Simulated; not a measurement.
# WS2: levels of theory, part 2 of 4

The task, for WS2: compare levels of theory; the runs are relaxing cell and atoms, single point and dielectric response.

DFT PBE+D3(BJ), scalar-relativistic, plane waves, PAW, and further levels as typed in the inputs. Earlier steps stand in the parts before.

## 3. Relaxing cell and atoms: PBE

The COD entry's cell or inner coordinates are ideal or old and differ from later refinements, so a difference from it is no clean test against experiment.

Contents of input.yaml:

```yaml
crystal:
  lattice:
    - [3.18, 0.0, 0.0]
    - [-1.59, 2.753960784, 0.0]
    - [0.0, 0.0, 12.5]
  atoms:
    - { symbol: W, position: [0.3333333333, 0.6666666667, 0.25] }
    - { symbol: W, position: [0.6666666667, 0.3333333333, 0.75] }
    - { symbol: S, position: [0.3333333333, 0.6666666667, 0.625] }
    - { symbol: S, position: [0.6666666667, 0.3333333333, 0.125] }
    - { symbol: S, position: [0.3333333333, 0.6666666667, 0.875] }
    - { symbol: S, position: [0.6666666667, 0.3333333333, 0.375] }
scf:
  occupations: { method: fixed }
output:
  forces: true
  stress: true
  eigenvalues: true
kpoints:
  mp_grid: { grid: [12, 12, 3] }
relax:
  f_tol: 0.003
  max_steps: 80
  cell: { stress_tol: 0.03 }
```

Started as:

```
$ dft run input.yaml --threads 16 --pin off --max-ram 30720MiB --backend cpu --events-out ev --progress --plain --runs-dir out
```

Output:

```text
Warning: RAYON_NUM_THREADS=16 ignored (pool sized by the plan → 16); use --threads N
Engine: dft, x86_64-unknown-linux-gnu
Pseudopotentials: kind: paw
Pseudopotential: W, paw, valence charge 14, recommended cutoff 420 eV (normal), W.paw
Pseudopotential: S, paw, valence charge 6, recommended cutoff 420 eV (normal), S.paw
Functional definition: PBE
  parameter kappa = 0.804
  parameter beta = 0.06672455060314922
  exchange = pbe_x(kappa = kappa, mu = beta*pi^2/3)
  correlation = pbe_c(beta = beta)
Crystal: 6 atoms, lattice volume = 109.470 Å³
Basis set: ecut = 420 eV, 2129 PW (Γ), exchange–correlation on 48×48×180 points (8 copies of the dense FFT grid, shifted against one another)
Bands: 32, of which v1, the nominal top of the filled ones, is band 26 counted from 1 (25 counted from 0)
Symmetry: 24 space group operations
Space group: P63/mmc (ITA 194), of the structure as read, at distance tolerance 4.8e-5 Å
k-points: 38 of 432
Non-local potential: W, projectors of the file, l = 0: 3, l = 1: 2, l = 2: 2, l = 3: 1
Non-local potential: S, projectors of the file, l = 0: 2, l = 1: 2, l = 2: 2
PAW form: soft (Blöchl's): semilocal exchange-correlation on the pseudo side does not see the compensation charge
PAW one-centre angular grid: W, 590 points (default); XC on 64 Gauss nodes
PAW one-centre angular grid: S, 110 points (default); XC on 64 Gauss nodes
Initial density: superposition of atomic densities (neutral atoms: chi_scale 0, normalization atom), corrected by the library's trained network
Initial wavefunctions: pseudopotential atomic-orbital guess
Functional: x = pbe(κ = 0.804, μ = 0.2195149727645171), c = pbe(β = 0.06672455060314922)
SCF iter   1: F=—  HF=-24382.790984 eV  |F-HF|=—  |Δ(HF+E_count)|=         —  Δρ=5.08e-3  dr2=1.61e-2  ethr=1.77e-3  ⟨swp⟩=5.0  Hψ=4875  notcnv=0  defer=116
preconditioner: auto → Resta (q_TF=auto, 2.410 Å⁻¹)  ε∞=7.5  [insulator: Δε(μ)=1.041 eV  Ē_g=8.379 eV  n_scr=26 (ndim 8)  ℏωp=21.3 eV  f_vac=0.025  ε∞_Penn≈7.5]
SCF iter   2: F=—  HF=-24382.795475 eV  |F-HF|=—  |Δ(HF+E_count)|=   4.49e-3  Δρ=2.71e-3  dr2=2.09e-3  ethr=3.10e-5  ⟨swp⟩=2.1  Hψ=1986  notcnv=0  defer=148
SCF iter   3: F=—  HF=-24382.799132 eV  |F-HF|=—  |Δ(HF+E_count)|=   3.66e-3  Δρ=1.23e-3  dr2=4.66e-4  ethr=4.02e-6  ⟨swp⟩=2.1  Hψ=1767  notcnv=0  defer=152
SCF iter   4: F=—  HF=-24382.800143 eV  |F-HF|=—  |Δ(HF+E_count)|=   1.01e-3  Δρ=6.22e-5  dr2=4.73e-6  ethr=8.95e-7  ⟨swp⟩=2.0  Hψ=1886  notcnv=0  defer=152
SCF iter   5: F=—  HF=-24382.800158 eV  |F-HF|=—  |Δ(HF+E_count)|=   1.54e-5  Δρ=1.24e-5  dr2=1.83e-7  ethr=9.10e-9  ⟨swp⟩=2.0  Hψ=1997  notcnv=0  defer=60
SCF iter   6: F=-24382.800158 eV  HF=-24382.800158 eV  |F-HF|=1.05e-8  |Δ(HF+E_count)|=   5.42e-8  Δρ=3.95e-6  dr2=2.46e-8  ethr=1.92e-10  ⟨swp⟩=11.0  Hψ=5868  notcnv=0
SCF 1 converged in 6 iterations: F = -24382.800158 eV  dr2 = 2.46e-8
relax step   1: F+E_penalty+E_count = -24382.80015817 eV  Δ(F+E_penalty+E_count) = +0.000e0 eV  max|allowed force component| = 1.295e-1 eV/Å  Δτ_max = 0.0000 Å  P = +2.277 GPa  Ω = 109.470 Å³  (6 SCF iters, dr2 threshold 1.00e-7 eV, accepted)
Crystal: 6 atoms, lattice volume = 116.628 Å³
Basis set: ecut = 420 eV, 2299 PW (Γ), exchange–correlation on 48×48×180 points (8 copies of the dense FFT grid, shifted against one another)
Initial density: handed on by an earlier stage of this run
Initial wavefunctions: those handed on with the density
iter 1 solved again at ethr=7.72e-5 eV; its pass at ethr=3.10e-3 eV (dr2=4.02e-2 eV) is discarded
SCF iter   1: F=—  HF=-24382.856039 eV  |F-HF|=—  |Δ(HF+E_count)|=         —  Δρ=6.05e-3  dr2=4.00e-2  ethr=7.72e-5  ⟨swp⟩=1.8  Hψ=6295  notcnv=0  defer=119
preconditioner: auto → Resta (q_TF=auto, 2.385 Å⁻¹)  ε∞=7.2  [insulator: Δε(μ)=1.204 eV  Ē_g=8.293 eV  n_scr=26 (ndim 8)  ℏωp=20.6 eV  f_vac=0.073  ε∞_Penn≈7.2]
SCF iter   2: F=—  HF=-24382.849899 eV  |F-HF|=—  |Δ(HF+E_count)|=   6.14e-3  Δρ=3.33e-3  dr2=1.26e-2  ethr=7.69e-5  ⟨swp⟩=1.2  Hψ=1201  notcnv=0  defer=85
SCF iter   3: F=—  HF=-24382.848581 eV  |F-HF|=—  |Δ(HF+E_count)|=   1.32e-3  Δρ=5.49e-4  dr2=8.21e-4  ethr=2.42e-5  ⟨swp⟩=2.0  Hψ=1727  notcnv=0  defer=150
SCF iter   4: F=—  HF=-24382.848911 eV  |F-HF|=—  |Δ(HF+E_count)|=   3.30e-4  Δρ=2.73e-4  dr2=1.54e-4  ethr=1.58e-6  ⟨swp⟩=2.0  Hψ=1721  notcnv=0  defer=138
SCF iter   5: F=—  HF=-24382.849007 eV  |F-HF|=—  |Δ(HF+E_count)|=   9.62e-5  Δρ=1.36e-4  dr2=4.66e-5  ethr=2.97e-7  ⟨swp⟩=2.0  Hψ=1835  notcnv=0  defer=81
SCF iter   6: F=—  HF=-24382.849022 eV  |F-HF|=—  |Δ(HF+E_count)|=   1.46e-5  Δρ=4.35e-5  dr2=5.31e-6  ethr=8.95e-8  ⟨swp⟩=2.0  Hψ=1653  notcnv=0  defer=89
SCF iter   7: F=-24382.849027 eV  HF=-24382.849026 eV  |F-HF|=2.35e-7  |Δ(HF+E_count)|=   4.55e-6  Δρ=8.67e-6  dr2=1.89e-7  ethr=1.15e-9  ⟨swp⟩=10.4  Hψ=7221  notcnv=0
SCF 2 converged in 7 iterations: F = -24382.849027 eV  dr2 = 1.89e-7
relax step   2: F+E_penalty+E_count = -24382.84902661 eV  Δ(F+E_penalty+E_count) = -4.887e-2 eV  max|allowed force component| = 1.071e-1 eV/Å  Δτ_max = 0.0770 Å  P = -0.025 GPa  Ω = 116.628 Å³  energy of the carried Pulay correction = -1.193e-3 eV  (7 SCF iters, dr2 threshold 6.00e-7 eV, accepted)
Crystal: 6 atoms, lattice volume = 118.918 Å³
Basis set: ecut = 420 eV, 2373 PW (Γ), exchange–correlation on 48×48×180 points (8 copies of the dense FFT grid, shifted against one another)
iter 1 solved again at ethr=2.54e-5 eV; its pass at ethr=3.10e-3 eV (dr2=1.32e-2 eV) is discarded
SCF iter   1: F=—  HF=-24382.869712 eV  |F-HF|=—  |Δ(HF+E_count)|=         —  Δρ=3.49e-3  dr2=1.35e-2  ethr=2.54e-5  ⟨swp⟩=1.9  Hψ=6298  notcnv=0  defer=144
preconditioner: auto → Resta (q_TF=auto, 2.377 Å⁻¹)  ε∞=7.0  [insulator: Δε(μ)=1.415 eV  Ē_g=8.309 eV  n_scr=28 (ndim 8)  ℏωp=20.4 eV  f_vac=0.107  ε∞_Penn≈7.0]
SCF iter   2: F=—  HF=-24382.868072 eV  |F-HF|=—  |Δ(HF+E_count)|=   1.64e-3  Δρ=1.77e-3  dr2=2.25e-3  ethr=2.54e-5  ⟨swp⟩=2.0  Hψ=1601  notcnv=0  defer=150
SCF iter   3: F=—  HF=-24382.868036 eV  |F-HF|=—  |Δ(HF+E_count)|=   3.67e-5  Δρ=7.76e-4  dr2=5.87e-4  ethr=4.33e-6  ⟨swp⟩=2.8  Hψ=1820  notcnv=0  defer=150
SCF iter   4: F=—  HF=-24382.868152 eV  |F-HF|=—  |Δ(HF+E_count)|=   1.16e-4  Δρ=1.27e-4  dr2=3.90e-5  ethr=1.13e-6  ⟨swp⟩=2.4  Hψ=1817  notcnv=0  defer=83
SCF iter   5: F=—  HF=-24382.868191 eV  |F-HF|=—  |Δ(HF+E_count)|=   3.89e-5  Δρ=3.12e-5  dr2=3.69e-6  ethr=7.50e-8  ⟨swp⟩=2.0  Hψ=1713  notcnv=0  defer=101
SCF iter   6: F=-24382.868195 eV  HF=-24382.868195 eV  |F-HF|=1.39e-7  |Δ(HF+E_count)|=   4.25e-6  Δρ=6.09e-6  dr2=4.72e-8  ethr=1.15e-9  ⟨swp⟩=12.3  Hψ=7138  notcnv=0
SCF 3 converged in 6 iterations: F = -24382.868195 eV  dr2 = 4.72e-8
relax step   3: F+E_penalty+E_count = -24382.86819543 eV  Δ(F+E_penalty+E_count) = -1.917e-2 eV  max|allowed force component| = 3.443e-2 eV/Å  Δτ_max = 0.0357 Å  P = +0.448 GPa  Ω = 118.918 Å³  energy of the carried Pulay correction = -1.559e-3 eV  (6 SCF iters, dr2 threshold 6.00e-7 eV, accepted)
[... from here on, the SCF cycles and remarks between the steps are left out ...]
relax step   4: F+E_penalty+E_count = -24382.87286099 eV  Δ(F+E_penalty+E_count) = -4.666e-3 eV  max|allowed force component| = 2.111e-2 eV/Å  Δτ_max = 0.0281 Å  P = +0.370 GPa  Ω = 121.298 Å³  energy of the carried Pulay correction = -1.931e-3 eV  (7 SCF iters, dr2 threshold 6.00e-7 eV, accepted)
relax step   5: F+E_penalty+E_count = -24382.87444865 eV  Δ(F+E_penalty+E_count) = -1.588e-3 eV  max|allowed force component| = 1.637e-2 eV/Å  Δτ_max = 0.0202 Å  P = -0.053 GPa  Ω = 123.381 Å³  energy of the carried Pulay correction = -2.251e-3 eV  (7 SCF iters, dr2 threshold 3.80e-7 eV, accepted)
relax step   6: F+E_penalty+E_count = -24382.87451925 eV  Δ(F+E_penalty+E_count) = -7.061e-5 eV  max|allowed force component| = 1.754e-2 eV/Å  Δτ_max = 0.0143 Å  P = +0.084 GPa  Ω = 124.506 Å³  energy of the carried Pulay correction = -2.421e-3 eV  (7 SCF iters, dr2 threshold 1.68e-8 eV, accepted)
relax step   7: F+E_penalty+E_count = -24382.87456296 eV  Δ(F+E_penalty+E_count) = -4.371e-5 eV  max|allowed force component| = 8.215e-4 eV/Å  Δτ_max = 0.0016 Å  P = -0.005 GPa  Ω = 124.441 Å³  energy of the carried Pulay correction = -2.412e-3 eV  (5 SCF iters, dr2 threshold 4.43e-8 eV, accepted)
relax step   8: F+E_penalty+E_count = -24382.88040946 eV  Δ(F+E_penalty+E_count) = -5.847e-3 eV  max|allowed force component| = 1.519e-3 eV/Å  Δτ_max = 0.0000 Å  P = +0.049 GPa  Ω = 124.441 Å³  stress off target by 1.37e-1 GPa  SCF on the basis re-selected at this cell (its energy is not comparable with the rows above)  (6 SCF iters)
relax step   9: F+E_penalty+E_count = -24382.88151472 eV  Δ(F+E_penalty+E_count) = -1.105e-3 eV  max|allowed force component| = 7.093e-3 eV/Å  Δτ_max = 0.0217 Å  P = +0.050 GPa  Ω = 126.402 Å³  energy of the carried Pulay correction = -3.054e-4 eV  (7 SCF iters, dr2 threshold 4.66e-8 eV, accepted)
relax step  10: F+E_penalty+E_count = -24382.88194855 eV  Δ(F+E_penalty+E_count) = -4.338e-4 eV  max|allowed force component| = 2.370e-2 eV/Å  Δτ_max = 0.0295 Å  P = +0.121 GPa  Ω = 129.097 Å³  energy of the carried Pulay correction = -7.646e-4 eV  (7 SCF iters, dr2 threshold 5.16e-8 eV, accepted)
relax step  11: F+E_penalty+E_count = -24382.88198618 eV  Δ(F+E_penalty+E_count) = -3.763e-5 eV  max|allowed force component| = 9.623e-4 eV/Å  Δτ_max = 0.0039 Å  P = +0.003 GPa  Ω = 129.589 Å³  energy of the carried Pulay correction = -8.535e-4 eV  (6 SCF iters, dr2 threshold 1.12e-7 eV, accepted)
relax step  12: F+E_penalty+E_count = -24382.88186934 eV  Δ(F+E_penalty+E_count) = +1.168e-4 eV  max|allowed force component| = 2.456e-3 eV/Å  Δτ_max = 0.0100 Å  P = +0.007 GPa  Ω = 130.560 Å³  energy of the carried Pulay correction = -1.034e-3 eV  (9 SCF iters, accepted)
relax step  13: F+E_penalty+E_count = -24382.88183974 eV  Δ(F+E_penalty+E_count) = +2.959e-5 eV  max|allowed force component| = 2.670e-4 eV/Å  Δτ_max = 0.0017 Å  P = +0.007 GPa  Ω = 130.729 Å³  energy of the carried Pulay correction = -1.066e-3 eV  (8 SCF iters, accepted)
Basis set: ecut = 420 eV, 2593 PW (Γ), exchange–correlation on 48×48×200 points (8 copies of the dense FFT grid, shifted against one another)
iter 1 solved again at ethr=3.25e-7 eV; its pass at ethr=3.10e-3 eV (dr2=1.69e-4 eV) is discarded
SCF iter   1: F=—  HF=-24382.882383 eV  |F-HF|=—  |Δ(HF+E_count)|=         —  Δρ=1.35e-4  dr2=1.56e-6  ethr=3.25e-7  ⟨swp⟩=4.1  Hψ=8441  notcnv=0  defer=147
preconditioner: auto → Resta (q_TF=auto, 2.340 Å⁻¹)  ε∞=6.5  [insulator: Δε(μ)=1.627 eV  Ē_g=8.304 eV  n_scr=28 (ndim 8)  ℏωp=19.5 eV  f_vac=0.185  ε∞_Penn≈6.5]
SCF iter   2: F=—  HF=-24382.882787 eV  |F-HF|=—  |Δ(HF+E_count)|=   4.04e-4  Δρ=6.89e-5  dr2=4.03e-7  ethr=3.01e-9  ⟨swp⟩=2.8  Hψ=2328  notcnv=0  defer=115
SCF iter   3: F=—  HF=-24382.882956 eV  |F-HF|=—  |Δ(HF+E_count)|=   1.69e-4  Δρ=2.12e-6  dr2=1.61e-9  ethr=7.76e-10  ⟨swp⟩=2.1  Hψ=2154  notcnv=0  defer=121
SCF iter   4: F=—  HF=-24382.882956 eV  |F-HF|=—  |Δ(HF+E_count)|=   1.90e-8  Δρ=3.89e-7  dr2=3.47e-10  ethr=3.09e-12  ⟨swp⟩=3.1  Hψ=2436  notcnv=0  defer=121
SCF iter   5: F=—  HF=-24382.882956 eV  |F-HF|=—  |Δ(HF+E_count)|=  1.27e-10  Δρ=1.68e-7  dr2=6.14e-11  ethr=1.00e-12  ⟨swp⟩=2.0  Hψ=1573  notcnv=0  defer=121
SCF iter   6: F=-24382.882956 eV  HF=-24382.882956 eV  |F-HF|=1.46e-11  |Δ(HF+E_count)|=  8.00e-11  Δρ=5.35e-8  dr2=9.35e-12  ethr=1.00e-12  ⟨swp⟩=13.8  Hψ=7821  notcnv=0
SCF 14 converged in 6 iterations: F = -24382.882956 eV  dr2 = 9.35e-12
relax step  14: F+E_penalty+E_count = -24382.88295587 eV  Δ(F+E_penalty+E_count) = -1.116e-3 eV  max|allowed force component| = 2.074e-5 eV/Å  Δτ_max = 0.0000 Å  P = +0.003 GPa  Ω = 130.729 Å³  stress off target by 4.89e-3 GPa  SCF on the basis re-selected at this cell (its energy is not comparable with the rows above)  (6 SCF iters)
basis re-selected at this cell: Δ(F+E_penalty+E_count) = -1.116e-3 eV, ΔP = -0.004 GPa vs the last step (what re-selecting the basis moved, of the pressure what is left beyond the Pulay correction that the steps carried, after the strain that the cell walked since its last selection, with what the two solves' SCF thresholds leave and, on support functions, any second-order correction that the steps lacked; it is no measure of the basis error at this ecutwfc). The dense FFT grid was sized anew with the basis: this SCF ran on 24×24×100 points, the steps before it on 24×24×96, so part of this shift can come from that change (see relax.cell in the input reference). This SCF's stress stands 4.89e-3 GPa from its target on what of the cell is left free (relax.cell.stress_tol is 3.00e-2 GPa) and its largest allowed force component is 2.07e-5 eV/Å (relax.f_tol is 3.00e-3 eV/Å): within both
SCF converged after 6 iterations
Free energy (F): -24382.882956 eV
Harris-Foulkes:  -24382.882956 eV  (|F-HF|=1.46e-11)
Internal energy: -24382.882956 eV  (E = F + TS)
E sigma→0 (E₀):  -24382.882956 eV
Fermi energy:    8.155446 eV
--- Per-component energies (eV) ---
  E_band       = -532.704842
  E_kinetic    = 1329.991327
  E_local      = -5406.260500  (includes V_loc(G=0)·N_el)
  E_nonlocal   = 114.493383
  E_hartree    = 2263.876727
  E_xc         = -923.282062
  E_vxc        = -828.641603  (∫ρ·V_xc dr)
  E_paw        = -19526.112912  (= ΣΔE_a)
  E_vpaw       = -270.040649  (= ΣTr[D̂ρ^β])
  E_aug_tail   = -0.000120  (compensation charges beyond the density's cutoff)
  E_ewald      = -2235.588800
  E_smearing   = -0.000000  (= −TS)
  E_closure    = 0.000000  (closes the sum)
  Σ components = -24382.882956   (vs F -24382.882956, Δ=0.00e0)
--- Forces (eV/Å), atoms counted from 1 ---
  atom   1  W     -0.00000000    -0.00000000    -0.00000000
  atom   2  W     -0.00000000     0.00000000     0.00000000
  atom   3  S      0.00000000    -0.00000000    -0.00002074
  atom   4  S     -0.00000000     0.00000000    -0.00002074
  atom   5  S     -0.00000000    -0.00000000     0.00002074
  atom   6  S     -0.00000000     0.00000000     0.00002074
  max |Σ_I F_I| component: 1.62e-17 eV/Å
--- Stress (GPa, compression-positive) ---
        0.001969      -0.000000      -0.000000
       -0.000000       0.001969      -0.000000
       -0.000000      -0.000000       0.004886
  P = ⅓ Tr σ = 0.0029 GPa (0.029 kbar)
--- Band table (eV; the first three rows and the last of 38) ---
  k-point 0: bands = ["-65.9901", "-65.9901", "-30.2621", "-30.2621", "-30.1141", "-30.1141", "-30.1141", "-30.1141", "-6.7584", "-6.7425", "-5.1445", "-5.1102", "1.5842", "1.7428", "5.1342", "5.1342", "5.1348", "5.1348", "5.6022", "6.1707", "6.3575", "6.3575", "6.3598", "6.3598", "7.7397", "8.1554", "10.8465", "10.8465", "10.8474", "10.8474", "10.9904", "10.9904"]
  k-point 1: bands = ["-65.9901", "-65.9901", "-30.2621", "-30.2621", "-30.1141", "-30.1141", "-30.1141", "-30.1141", "-6.7545", "-6.7465", "-5.1359", "-5.1187", "1.6222", "1.7013", "5.1343", "5.1343", "5.1346", "5.1346", "5.7276", "6.0068", "6.3580", "6.3580", "6.3592", "6.3592", "7.8678", "8.0708", "10.8467", "10.8467", "10.8471", "10.8471", "10.9932", "10.9932"]
  k-point 2: bands = ["-65.9890", "-65.9890", "-30.2581", "-30.2580", "-30.1365", "-30.1365", "-30.1193", "-30.1193", "-6.6452", "-6.6293", "-5.1022", "-5.0691", "1.7203", "1.8788", "4.8378", "4.8391", "5.2450", "5.2460", "5.3014", "5.6244", "6.1792", "6.1820", "6.4740", "6.6903", "7.7128", "8.0546", "10.6687", "10.7341", "10.7690", "10.7985", "10.8884", "10.9019"]
  k-point 37: bands = ["-65.9717", "-65.9717", "-30.3577", "-30.3577", "-30.3254", "-30.3254", "-30.1942", "-30.1942", "-4.3438", "-4.3438", "-4.2277", "-4.2277", "2.2501", "2.2564", "2.6511", "2.6511", "3.5127", "3.5235", "4.0984", "4.0984", "4.7506", "4.7506", "5.6118", "5.6118", "7.9670", "7.9797", "9.7823", "9.7823", "11.2496", "11.3673", "11.9766", "11.9766"]
--- Relaxed structure (12 steps of the walk, 12 accepted, 2 SCFs on fresh bases) ---
  F+E_penalty+E_count = -24382.88295587 eV   max|allowed force component| = 2.074e-5 eV/Å   (the final SCF, on the basis selected at the relaxed cell)
  cell:  # Å, volume = 130.7290 Å³
    - [3.187708813730354, 3.74529912681102e-33, 7.40424649559079e-33]
    - [-1.593854406865177, 2.760636812558044, -3.997789671360284e-33]
    - [4.386680211809048e-32, -1.3420054185266684e-33, 14.855389500195388]
  atoms:
    - { symbol: W, position: [0.33333333333333326, 0.6666666666666665, 0.25] }
    - { symbol: W, position: [0.6666666666666665, 0.33333333333333326, 0.7499999999999999] }
    - { symbol: S, position: [0.33333333333333326, 0.6666666666666665, 0.6442398644016304] }
    - { symbol: S, position: [0.6666666666666665, 0.33333333333333326, 0.14423986440163025] }
    - { symbol: S, position: [0.33333333333333326, 0.6666666666666665, 0.8557601355983698] }
    - { symbol: S, position: [0.6666666666666665, 0.33333333333333326, 0.35576013559836966] }
```

It took 9.5 s on 16 threads of Intel Xeon 6975P-C (Granite Rapids), shared host; peak memory 0.88 GiB.

The steps of the relaxation:

```csv
step,E - E(step 1) (eV/cell),largest force component (eV/Å),pressure (GPa),volume (Å³)
1,0.0000,0.1295,2.28,109.47
2,-0.0489,0.1071,-0.02,116.63
3,-0.0680,0.0344,0.45,118.92
4,-0.0727,0.0211,0.37,121.30
5,-0.0743,0.0164,-0.05,123.38
6,-0.0744,0.0175,0.08,124.51
7,-0.0744,0.0008,-0.01,124.44
8,-0.0803,0.0015,0.05,124.44
9,-0.0814,0.0071,0.05,126.40
10,-0.0818,0.0237,0.12,129.10
11,-0.0818,0.0010,0.00,129.59
12,-0.0817,0.0025,0.01,130.56
13,-0.0817,0.0003,0.01,130.73
14,-0.0828,0.0000,0.00,130.73
```

Step 1 is the start. Steps 8, 14 each repeat the geometry before them on a plane-wave basis chosen anew, so the energy can jump there without any move.

|  | before | after | change |
| --- | --- | --- | --- |
| a (Å) | 3.180 | 3.188 | +0.2 % |
| b (Å) | 3.180 | 3.188 | +0.2 % |
| c (Å) | 12.500 | 14.855 | +18.8 % |
| volume (Å³/atom) | 18.24 | 21.79 | +19.4 % |
| shortest distance (Å) | 2.411 | 2.420 | +0.4 % |
| space group (0.01 Å) | P6_3/mmc | P6_3/mmc | same |

The end holds layers, chains or molecules that no bond joins, and this functional has no dispersion term, so the space between them comes out too large.

The run keeps the 24 symmetry operations of the start, so it could not have lowered the symmetry.

(Part 2 of 4 ends here.)
